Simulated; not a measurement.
# PtS: O on a S site

What does O on a S site do to the electrons of PtS (P4_2/mmc host)? The defect is relaxed in a supercell and its densities are compared with the perfect crystal's.

Method: DFT PBE, scalar-relativistic, plane waves, PAW.

## Step 1: Starting point

Symmetry: P4_2/mmc, No. 131, tetragonal system. Conventional cell: a = 3.494 Å, b = 3.494 Å, c = 6.116 Å, α = 90.00°, β = 90.00°, γ = 90.00°. Around Pt (site symmetry mmm) lie 4 S at 2.32 Å. S (site symmetry -4m2) is surrounded by 4 Pt at 2.32 Å.

Coordinates:

```cif
data_structure
_symmetry_space_group_name_H-M 'P 1'
_symmetry_Int_Tables_number 1
_cell_length_a 9.8838
_cell_length_b 9.8838
_cell_length_c 14.0883
_cell_angle_alpha 110.535
_cell_angle_beta 110.535
_cell_angle_gamma 90.000
_cell_volume 1195.00
loop_
_atom_site_label
_atom_site_type_symbol
_atom_site_fract_x
_atom_site_fract_y
_atom_site_fract_z
_atom_site_occupancy
Pt1 Pt 0.00000 0.25000 0.25000 1
Pt2 Pt 0.75000 0.00000 0.25000 1
Pt3 Pt 0.00000 0.25000 0.75000 1
Pt4 Pt 0.75000 0.00000 0.75000 1
Pt5 Pt 0.00000 0.75000 0.75000 1
Pt6 Pt 0.50000 0.25000 0.25000 1
Pt7 Pt 0.75000 0.50000 0.75000 1
Pt8 Pt 0.00000 0.75000 0.25000 1
Pt9 Pt 0.25000 0.00000 0.25000 1
Pt10 Pt 0.50000 0.25000 0.75000 1
Pt11 Pt 0.75000 0.50000 0.25000 1
Pt12 Pt 0.25000 0.00000 0.75000 1
Pt13 Pt 0.50000 0.75000 0.75000 1
Pt14 Pt 0.25000 0.50000 0.75000 1
Pt15 Pt 0.50000 0.75000 0.25000 1
Pt16 Pt 0.25000 0.50000 0.25000 1
Pt17 Pt 0.87500 0.37500 0.50000 1
Pt18 Pt 0.62500 0.12500 0.50000 1
Pt19 Pt 0.87500 0.37500 0.00000 1
Pt20 Pt 0.62500 0.12500 0.00000 1
Pt21 Pt 0.87500 0.87500 0.00000 1
Pt22 Pt 0.37500 0.37500 0.50000 1
Pt23 Pt 0.62500 0.62500 0.00000 1
Pt24 Pt 0.87500 0.87500 0.50000 1
Pt25 Pt 0.12500 0.12500 0.50000 1
Pt26 Pt 0.37500 0.37500 0.00000 1
Pt27 Pt 0.62500 0.62500 0.50000 1
Pt28 Pt 0.12500 0.12500 0.00000 1
Pt29 Pt 0.37500 0.87500 0.00000 1
Pt30 Pt 0.12500 0.62500 0.00000 1
Pt31 Pt 0.37500 0.87500 0.50000 1
Pt32 Pt 0.12500 0.62500 0.50000 1
S1 S 0.68750 0.18750 0.37500 1
S2 S 0.93750 0.43750 0.87500 1
S3 S 0.68750 0.18750 0.87500 1
S4 S 0.93750 0.43750 0.37500 1
S5 S 0.68750 0.68750 0.87500 1
S6 S 0.93750 0.93750 0.37500 1
S7 S 0.18750 0.18750 0.37500 1
S8 S 0.43750 0.43750 0.87500 1
S9 S 0.68750 0.68750 0.37500 1
S10 S 0.93750 0.93750 0.87500 1
S11 S 0.18750 0.18750 0.87500 1
S12 S 0.43750 0.43750 0.37500 1
S13 S 0.18750 0.68750 0.87500 1
S14 S 0.43750 0.93750 0.37500 1
S15 S 0.18750 0.68750 0.37500 1
S16 S 0.43750 0.93750 0.87500 1
S17 S 0.56250 0.06250 0.12500 1
S18 S 0.81250 0.31250 0.62500 1
S19 S 0.56250 0.06250 0.62500 1
S20 S 0.81250 0.31250 0.12500 1
S21 S 0.56250 0.56250 0.62500 1
S22 S 0.81250 0.81250 0.12500 1
S23 S 0.06250 0.06250 0.12500 1
S24 S 0.31250 0.31250 0.62500 1
S25 S 0.56250 0.56250 0.12500 1
S26 S 0.81250 0.81250 0.62500 1
S27 S 0.06250 0.06250 0.62500 1
S28 S 0.31250 0.31250 0.12500 1
S29 S 0.06250 0.56250 0.62500 1
S30 S 0.31250 0.81250 0.12500 1
S31 S 0.06250 0.56250 0.12500 1
S32 S 0.31250 0.81250 0.62500 1
```

The runs take a perfect supercell of 64 atoms; the defect goes to fractional position (0.688, 0.188, 0.375).

## Step 2: The perfect supercell

Input file input.yaml:

```yaml
crystal:
  lattice:
    - [-6.988923, -6.988923, 0.0]
    - [6.988923, -6.988923, 0.0]
    - [0.0, 6.988923, 12.232588]
  atoms:
    - { symbol: Pt, position: [0.0, 0.25, 0.25] }
    - { symbol: Pt, position: [0.75, 0.0, 0.25] }
    - { symbol: Pt, position: [0.0, 0.25, 0.75] }
    - { symbol: Pt, position: [0.75, 0.0, 0.75] }
    - { symbol: Pt, position: [0.0, 0.75, 0.75] }
    - { symbol: Pt, position: [0.5, 0.25, 0.25] }
    - { symbol: Pt, position: [0.75, 0.5, 0.75] }
    - { symbol: Pt, position: [0.0, 0.75, 0.25] }
    - { symbol: Pt, position: [0.25, 0.0, 0.25] }
    - { symbol: Pt, position: [0.5, 0.25, 0.75] }
    - { symbol: Pt, position: [0.75, 0.5, 0.25] }
    - { symbol: Pt, position: [0.25, 0.0, 0.75] }
    - { symbol: Pt, position: [0.5, 0.75, 0.75] }
    - { symbol: Pt, position: [0.25, 0.5, 0.75] }
    - { symbol: Pt, position: [0.5, 0.75, 0.25] }
    - { symbol: Pt, position: [0.25, 0.5, 0.25] }
    - { symbol: Pt, position: [0.875, 0.375, 0.5] }
    - { symbol: Pt, position: [0.625, 0.125, 0.5] }
    - { symbol: Pt, position: [0.875, 0.375, 0.0] }
    - { symbol: Pt, position: [0.625, 0.125, 0.0] }
    - { symbol: Pt, position: [0.875, 0.875, 0.0] }
    - { symbol: Pt, position: [0.375, 0.375, 0.5] }
    - { symbol: Pt, position: [0.625, 0.625, 0.0] }
    - { symbol: Pt, position: [0.875, 0.875, 0.5] }
    - { symbol: Pt, position: [0.125, 0.125, 0.5] }
    - { symbol: Pt, position: [0.375, 0.375, 0.0] }
    - { symbol: Pt, position: [0.625, 0.625, 0.5] }
    - { symbol: Pt, position: [0.125, 0.125, 0.0] }
    - { symbol: Pt, position: [0.375, 0.875, 0.0] }
    - { symbol: Pt, position: [0.125, 0.625, 0.0] }
    - { symbol: Pt, position: [0.375, 0.875, 0.5] }
    - { symbol: Pt, position: [0.125, 0.625, 0.5] }
    - { symbol: S, position: [0.6875, 0.1875, 0.375] }
    - { symbol: S, position: [0.9375, 0.4375, 0.875] }
    - { symbol: S, position: [0.6875, 0.1875, 0.875] }
    - { symbol: S, position: [0.9375, 0.4375, 0.375] }
    - { symbol: S, position: [0.6875, 0.6875, 0.875] }
    - { symbol: S, position: [0.9375, 0.9375, 0.375] }
    - { symbol: S, position: [0.1875, 0.1875, 0.375] }
    - { symbol: S, position: [0.4375, 0.4375, 0.875] }
    - { symbol: S, position: [0.6875, 0.6875, 0.375] }
    - { symbol: S, position: [0.9375, 0.9375, 0.875] }
    - { symbol: S, position: [0.1875, 0.1875, 0.875] }
    - { symbol: S, position: [0.4375, 0.4375, 0.375] }
    - { symbol: S, position: [0.1875, 0.6875, 0.875] }
    - { symbol: S, position: [0.4375, 0.9375, 0.375] }
    - { symbol: S, position: [0.1875, 0.6875, 0.375] }
    - { symbol: S, position: [0.4375, 0.9375, 0.875] }
    - { symbol: S, position: [0.5625, 0.0625, 0.125] }
    - { symbol: S, position: [0.8125, 0.3125, 0.625] }
    - { symbol: S, position: [0.5625, 0.0625, 0.625] }
    - { symbol: S, position: [0.8125, 0.3125, 0.125] }
    - { symbol: S, position: [0.5625, 0.5625, 0.625] }
    - { symbol: S, position: [0.8125, 0.8125, 0.125] }
    - { symbol: S, position: [0.0625, 0.0625, 0.125] }
    - { symbol: S, position: [0.3125, 0.3125, 0.625] }
    - { symbol: S, position: [0.5625, 0.5625, 0.125] }
    - { symbol: S, position: [0.8125, 0.8125, 0.625] }
    - { symbol: S, position: [0.0625, 0.0625, 0.625] }
    - { symbol: S, position: [0.3125, 0.3125, 0.125] }
    - { symbol: S, position: [0.0625, 0.5625, 0.625] }
    - { symbol: S, position: [0.3125, 0.8125, 0.125] }
    - { symbol: S, position: [0.0625, 0.5625, 0.125] }
    - { symbol: S, position: [0.3125, 0.8125, 0.625] }
basis:
  ecutwfc: 420
  fft_grid_basis: typed
kpoints:
  mp_grid: { grid: [1, 1, 1] }
hamiltonian:
  xc: pbe
  pseudopotentials: { kind: paw }
scf:
  occupations: { method: gaussian, width: 0.05 }
output:
  forces: true
  stress: false
  eigenvalues: true
  bader: false
  write_density: true
  volumetric_format: npy
```

Run with:

```console
dft run input.yaml --threads 8 --pin off --max-ram 16384MiB --backend cpu --events-out ev --progress --plain --runs-dir out
```

Log, cut to the lines that bear on the results:

```text
Warning: RAYON_NUM_THREADS=8 ignored (pool sized by the plan → 8); use --threads N
[...]
Pseudopotentials: kind: paw
Pseudopotential: Pt, paw, valence charge 18, recommended cutoff 420 eV (normal), Pt.paw
Pseudopotential: S, paw, valence charge 6, recommended cutoff 420 eV (normal), S.paw
Functional definition: PBE
[...]
Crystal: 64 atoms, lattice volume = 1195.003 Å³
Basis set: ecut = 420 eV, 23349 PW (Γ), exchange–correlation on 144×144×192 points (8 copies of the dense FFT grid, shifted against one another)
Bands: 461, of which v1, the nominal top of the filled ones, is band 384 counted from 1 (383 counted from 0)
Symmetry: 256 space group operations
[...]
SCF iter   7: F=-429628.208481 eV  HF=-429628.208481 eV  |F-HF|=4.19e-8  |Δ(HF+E_count)|=   5.57e-7  Δρ=1.65e-6  dr2=4.53e-8  ethr=1.30e-11  ⟨swp⟩=9.0  Hψ=2029  notcnv=0
[...]
SCF converged after 7 iterations
Free energy (F): -429628.208481 eV
[...]
E sigma→0 (E₀):  -429628.208481 eV
Fermi energy:    12.485046 eV
[...]
--- Forces (eV/Å), atoms counted from 1 ---
  atom   1  Pt    -0.00000000     0.00000000    -0.00000000
  atom   2  Pt    -0.00000000     0.00000000    -0.00000000
  atom   3  Pt    -0.00000000    -0.00000000     0.00000000
  atom   4  Pt    -0.00000000     0.00000000     0.00000000
  atom   5  Pt    -0.00000000     0.00000000     0.00000000
  atom   6  Pt    -0.00000000    -0.00000000     0.00000000
  atom   7  Pt    -0.00000000     0.00000000     0.00000000
  atom   8  Pt    -0.00000000     0.00000000     0.00000000
[...]
--- Band table (eV) ---
[...]
```

It took 6.9 s on 8 threads of Arm Neoverse V2, shared host; peak memory 1.8 GiB.

## Step 3: Relaxing the defect cell

Atoms within 3.2 Å of the site are nudged at random by about 0.03 Å, and the nearest get small starting moments, so that symmetry and spin can break.

input.yaml: that of step 2 with these lines changed.

```diff
@@ -7,3 +7,3 @@
     - { symbol: Pt, position: [0.0, 0.25, 0.25] }
-    - { symbol: Pt, position: [0.75, 0.0, 0.25] }
+    - { symbol: Pt, position: [0.7479721997, 0.0031754018, 0.2539100991], spin: 0.5 }
     - { symbol: Pt, position: [0.0, 0.25, 0.75] }
@@ -11,3 +11,3 @@
     - { symbol: Pt, position: [0.0, 0.75, 0.75] }
-    - { symbol: Pt, position: [0.5, 0.25, 0.25] }
+    - { symbol: Pt, position: [0.5002281465, 0.2525285005, 0.2513765987], spin: 0.5 }
     - { symbol: Pt, position: [0.75, 0.5, 0.75] }
@@ -22,4 +22,4 @@
     - { symbol: Pt, position: [0.25, 0.5, 0.25] }
-    - { symbol: Pt, position: [0.875, 0.375, 0.5] }
-    - { symbol: Pt, position: [0.625, 0.125, 0.5] }
+    - { symbol: Pt, position: [0.8768315278, 0.3756337108, 0.5003173961], spin: 0.5 }
+    - { symbol: Pt, position: [0.6214180542, 0.1206827623, 0.495518195], spin: 0.5 }
     - { symbol: Pt, position: [0.875, 0.375, 0.0] }
@@ -38,3 +38,3 @@
     - { symbol: Pt, position: [0.125, 0.625, 0.5] }
-    - { symbol: S, position: [0.6875, 0.1875, 0.375] }
+    - { symbol: O, position: [0.6885123685, 0.1894460735, 0.374291704], spin: 0.5 }
     - { symbol: S, position: [0.9375, 0.4375, 0.875] }
@@ -54,4 +54,4 @@
     - { symbol: S, position: [0.4375, 0.9375, 0.875] }
-    - { symbol: S, position: [0.5625, 0.0625, 0.125] }
-    - { symbol: S, position: [0.8125, 0.3125, 0.625] }
+    - { symbol: S, position: [0.5628757496, 0.0606711797, 0.1210934692] }
+    - { symbol: S, position: [0.8155075331, 0.3037126043, 0.6255553293] }
     - { symbol: S, position: [0.5625, 0.0625, 0.625] }
@@ -70,2 +70,4 @@
     - { symbol: S, position: [0.3125, 0.8125, 0.625] }
+magnetization:
+  spin_polarized: true
 basis:
@@ -83,5 +85,10 @@
   stress: false
-  eigenvalues: true
+  eigenvalues: false
   bader: false
-  write_density: true
+  write_density: false
   volumetric_format: npy
+  populations: true
+relax:
+  adjacent_minimum: "off"
+  max_steps: 30
+  f_tol: 0.05
```

Run with:

```console
dft run input.yaml --threads 8 --pin off --max-ram 16384MiB --backend cpu --events-out ev --progress --plain --runs-dir out
```

Log:

```text
settings of this run that can trade accuracy for cost: output.eigenvalues: false. Do not mix this run's numbers with those of runs without the same settings; the input reference describes each key
Warning: RAYON_NUM_THREADS=8 ignored (pool sized by the plan → 8); use --threads N
Engine: dft, aarch64-unknown-linux-gnu
[... 2 set-up lines as earlier in the session ...]
Pseudopotential: O, paw, valence charge 6, recommended cutoff 420 eV (normal), O.paw
[... 2 set-up lines as earlier in the session ...]
  parameter kappa = 0.804
  parameter beta = 0.06672455060314922
  exchange = pbe_x(kappa = kappa, mu = beta*pi^2/3)
  correlation = pbe_c(beta = beta)
Crystal: 64 atoms, lattice volume = 1195.003 Å³
Basis set: ecut = 420 eV, 23349 PW (Γ), exchange–correlation on 144×144×192 points (8 copies of the dense FFT grid, shifted against one another)
Bands: 463, of which v1, the nominal top of the filled ones, is band 384 counted from 1 (383 counted from 0)
Symmetry: 1 space group operations
Space group: P1 (ITA 1), of the structure as read, at distance tolerance 1.1e-4 Å
Magnetic group: BNS 1.1 (UNI 1), of the structure as read, at distance tolerance 1.1e-4 Å
k-points: 1
Non-local potential: Pt, projectors of the file, l = 0: 3, l = 1: 2, l = 2: 2, l = 3: 1
Non-local potential: O, projectors of the file, l = 0: 2, l = 1: 2, l = 2: 1
Non-local potential: S, projectors of the file, l = 0: 2, l = 1: 2, l = 2: 2
PAW form: soft (Blöchl's): semilocal exchange-correlation on the pseudo side does not see the compensation charge
PAW one-centre angular grid: Pt, 590 points (default); XC on 64 Gauss nodes
PAW one-centre angular grid: O, 110 points (default); XC on 64 Gauss nodes
PAW one-centre angular grid: S, 110 points (default); XC on 64 Gauss nodes
Initial density: superposition of atomic densities (chi_scale 0.1, normalization cell, long waves kept (reshape's long-wave potential 0.41 eV rms))
Starting moments: Σ|m| = 2.5 μB on 5 of 64 sites
Initial wavefunctions: pseudopotential atomic-orbital guess
Functional: x = pbe(κ = 0.804, μ = 0.2195149727645171), c = pbe(β = 0.06672455060314922)
SCF iter   1: F=—  HF=-429304.089966 eV  |F-HF|=—  |Δ(HF+E_count)|=         —  Δρ=4.50e-2 (↑4.50e-2 ↓4.19e-2)  dr2=8.03e1  dr2_m=2.63e-1  M=0.000 μB ∫|m|=1.254 μB  β_m=0.30  ethr=3.10e-3  ⟨swp⟩=6.0  Hψ=3398  notcnv=0  defer=5
Mixer restart at iter 1: flushing history
preconditioner: auto → Resta (q_TF=auto, 2.534 Å⁻¹)  ε∞=9.0  [insulator: Δε(μ)=0.402 eV  Ē_g=8.606 eV  σ=0.050 eV  W_gap=1.00  n_scr=324 (ndim 8)  ℏωp=24.3 eV  f_vac=0.000  D(μ)=0.00/eV (n_scr^D=0)  ε∞_Penn≈9.0]
spin=Collinear: Resta preconditioning applied to the charge; magnetization (m = ρ↑ − ρ↓) channel mixes plain (no charge-response kernel on spin).
SCF iter   2: F=—  HF=-429293.169555 eV  |F-HF|=—  |Δ(HF+E_count)|=    1.09e1  Δρ=2.76e-2 (↑2.76e-2 ↓2.58e-2)  dr2=2.41e1  dr2_m=1.65e-1  M=0.000 μB ∫|m|=0.977 μB  β_m=0.47  ethr=3.10e-3  ⟨swp⟩=2.0  Hψ=1589  notcnv=0  defer=147
SCF iter   3: F=—  HF=-429289.622094 eV  |F-HF|=—  |Δ(HF+E_count)|=    3.55e0  Δρ=9.04e-3 (↑8.44e-3 ↓9.04e-3)  dr2=1.64e0  dr2_m=3.88e-2  M=0.000 μB ∫|m|=0.504 μB  β_m=0.69  ethr=3.10e-3  ⟨swp⟩=3.0  Hψ=1384  notcnv=0  defer=146
SCF iter   4: F=—  HF=-429290.197894 eV  |F-HF|=—  |Δ(HF+E_count)|=   5.76e-1  Δρ=1.66e-3 (↑1.66e-3 ↓1.55e-3)  dr2=1.08e-1  dr2_m=3.75e-3  M=0.000 μB ∫|m|=0.159 μB  β_m=0.72  ethr=2.14e-4  ⟨swp⟩=2.5  Hψ=1592  notcnv=0  defer=148
SCF iter   5: F=—  HF=-429290.205606 eV  |F-HF|=—  |Δ(HF+E_count)|=         —  Δρ=7.42e-4 (↑6.82e-4 ↓7.42e-4)  dr2=2.70e-2  dr2_m=1.13e-3  M=0.000 μB ∫|m|=0.048 μB  β_m=0.72  ethr=1.41e-5  ⟨swp⟩=2.0  Hψ=1443  notcnv=0  defer=148
SCF iter   6: F=—  HF=-429290.207982 eV  |F-HF|=—  |Δ(HF+E_count)|=   2.38e-3  Δρ=3.20e-4 (↑3.20e-4 ↓2.93e-4)  dr2=5.42e-3  dr2_m=1.09e-4  M=-0.000 μB ∫|m|=0.019 μB  β_m=0.86  ethr=3.51e-6  ⟨swp⟩=2.0  Hψ=1426  notcnv=0  defer=148
[... 146 lines left out ...]
    - { symbol: S, position: [0.6874568468811241, 0.6874736233655463, 0.3749485927246959] }
    - { symbol: S, position: [0.9376268718101659, 0.9373810709073643, 0.8749618636502073] }
    - { symbol: S, position: [0.18922046457460495, 0.18651749094993358, 0.8757248267780965] }
    - { symbol: S, position: [0.4408792036210246, 0.43528885908368575, 0.37619271407577903] }
    - { symbol: S, position: [0.18594671881248104, 0.685714671469871, 0.8741708262089912] }
    - { symbol: S, position: [0.43958767887256356, 0.9395757702055181, 0.37370609178024805] }
    - { symbol: S, position: [0.18740901786501218, 0.6873935970374504, 0.37495284431064063] }
    - { symbol: S, position: [0.43748461941574224, 0.9372709304687215, 0.8748195466785483] }
    - { symbol: S, position: [0.5631279023077529, 0.06315412643189126, 0.12634519892581067] }
    - { symbol: S, position: [0.811857654862139, 0.3116069263633241, 0.6235557557352082] }
    - { symbol: S, position: [0.5667760564352846, 0.066528705419931, 0.6201775396914845] }
    - { symbol: S, position: [0.8124941674576138, 0.31252453179390494, 0.12468706955961069] }
    - { symbol: S, position: [0.5625216436781284, 0.5626783884007265, 0.625220807293152] }
    - { symbol: S, position: [0.8082350068849604, 0.821507827904246, 0.12973076138836237] }
    - { symbol: S, position: [0.06266922727177902, 0.06266838121342415, 0.12531139288811252] }
    - { symbol: S, position: [0.3123962227632298, 0.31216003030603257, 0.6245949205067866] }
    - { symbol: S, position: [0.562673421267404, 0.5626716845386415, 0.12530838846576076] }
    - { symbol: S, position: [0.8124029743745345, 0.8121643962372266, 0.6245969589836063] }
    - { symbol: S, position: [0.06290192299973105, 0.06229162725898496, 0.6252161158757561] }
    - { symbol: S, position: [0.3215337767594165, 0.3082117123055958, 0.1297223519011364] }
    - { symbol: S, position: [0.05348379563748734, 0.5532460790564689, 0.6201907531367004] }
    - { symbol: S, position: [0.31211134623193937, 0.8121379092203583, 0.12469178169988503] }
    - { symbol: S, position: [0.06328042875267544, 0.5633062331380051, 0.12662195166646964] }
    - { symbol: S, position: [0.31169815318832506, 0.8114450647955994, 0.6232899792214515] }
--- Löwdin populations: 64 sites ---
  site symbol       q [e]    m [muB]
     0     Pt     17.7128     0.0000
     1     Pt     17.6272     0.0000
     2     Pt     17.7149    -0.0000
     3     Pt     17.7139    -0.0000
     4     Pt     17.7139     0.0000
     5     Pt     17.6274    -0.0000
     6     Pt     17.7149     0.0000
     7     Pt     17.7164    -0.0000
     8     Pt     17.7128    -0.0000
     9     Pt     17.7139    -0.0000
    10     Pt     17.7128    -0.0000
    11     Pt     17.7150     0.0000
    12     Pt     17.7150    -0.0000
    13     Pt     17.7139     0.0000
    14     Pt     17.7128     0.0000
    15     Pt     17.7164     0.0000
    16     Pt     17.6272    -0.0000
    17     Pt     17.6274    -0.0000
    18     Pt     17.7150     0.0000
    19     Pt     17.7149     0.0000
    20     Pt     17.7139     0.0000
    21     Pt     17.7128    -0.0000
    22     Pt     17.7139     0.0000
    23     Pt     17.7128    -0.0000
    24     Pt     17.7129     0.0000
    25     Pt     17.7139    -0.0000
    26     Pt     17.7129     0.0000
    27     Pt     17.7139     0.0000
    28     Pt     17.7149    -0.0000
    29     Pt     17.7150     0.0000
    30     Pt     17.7164     0.0000
    31     Pt     17.7164    -0.0000
    32      O      6.7753     0.0000
    33      S      6.1215     0.0000
    34      S      6.1306     0.0000
    35      S      6.1141     0.0000
    36      S      6.1306    -0.0000
    37      S      6.1140     0.0000
    38      S      6.1232     0.0000
    39      S      6.1199    -0.0000
    40      S      6.1232    -0.0000
    41      S      6.1199    -0.0000
    42      S      6.1306     0.0000
    43      S      6.1141    -0.0000
    44      S      6.1306     0.0000
    45      S      6.1141    -0.0000
    46      S      6.1183    -0.0000
    47      S      6.1216     0.0000
    48      S      6.1037    -0.0000
    49      S      6.1037    -0.0000
    50      S      6.0667    -0.0000
    51      S      6.1161     0.0000
    52      S      6.1162    -0.0000
    53      S      6.0668     0.0000
    54      S      6.1155    -0.0000
    55      S      6.1155    -0.0000
    56      S      6.1155     0.0000
    57      S      6.1155    -0.0000
    58      S      6.1161    -0.0000
    59      S      6.0666    -0.0000
    60      S      6.0668     0.0000
    61      S      6.1161    -0.0000
    62      S      6.1376    -0.0000
    63      S      6.1376    -0.0000
  spilling = 0.006789 (of n_electrons = 768.000000)
settings of this run that can trade accuracy for cost: output.eigenvalues: false. Do not mix this run's numbers with those of runs without the same settings; the input reference describes each key
```

Run time: 57 s. Hardware: 8 threads of Arm Neoverse V2, shared host; peak memory 3 GiB.

```
step  energy from step 1 (eV)  largest force component (eV/Å)
   1                    0.000                           1.504
   2                   -0.402                           0.370
   3                   -0.470                           0.060
   4                   -0.473                           0.005
```

[end of part 1 of 3]
